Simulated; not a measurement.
# BAs: the cost of one run

Computed with an electronic-structure code (DFT PBEsol, scalar-relativistic, plane waves, PAW, unless a step's input says otherwise).

**1. The system as given**

The structure is cubic, space group F-43m (No. 216). Conventional cell: a = 4.768 Å, b = 4.768 Å, c = 4.768 Å, α = 90.00°, β = 90.00°, γ = 90.00°. B (site symmetry -43m) is surrounded by 4 As at 2.06 Å. As (site symmetry -43m) has 4 B at 2.06 Å as nearest neighbours.

Coordinates:

```xyz
2
Lattice="0.0000 2.3839 2.3839 2.3839 0.0000 2.3839 2.3839 2.3839 0.0000" Properties=species:S:1:pos:R:3 pbc="T T T"
B     0.0000    0.0000    0.0000
As    1.1920    1.1920    1.1920
```

It is the result of an earlier relaxation at this level (volume 13.55 Å³/atom; gap on the mesh: 1.08 eV).

**2. Relaxing at 5 GPa**

At a set pressure the run lowers the enthalpy E + PV, so the energy alone may rise along the way.

Input file input.yaml:

```yaml
crystal:
  lattice:
    - [0.0, 2.3839379033, 2.3839379033]
    - [2.3839379033, 0.0, 2.3839379033]
    - [2.3839379033, 2.3839379033, 0.0]
  atoms:
    - { symbol: B, position: [0.0, 0.0, 0.0] }
    - { symbol: As, position: [0.25, 0.25, 0.25] }
basis:
  ecutwfc: 420
kpoints:
  mp_grid: { grid: [10, 10, 10] }
hamiltonian:
  xc: pbesol
scf:
  occupations: { method: fixed }
output:
  forces: true
  stress: true
  eigenvalues: true
relax:
  adjacent_minimum: "off"
  f_tol: 0.001
  max_steps: 60
  cell: { stress_tol: 0.02, p_target: 5.0 }
```

Launch:

```console
dft run input.yaml --threads 1 --pin off --max-ram 2560MiB --backend cpu --events-out ev --progress --plain --runs-dir out
```

Q: Estimate wall time and peak memory on 1 thread of Intel Xeon Platinum 8175M at 2.50GHz (Skylake/Cascade Lake), shared host.

About 21 s, with a peak of 0.39 GiB.
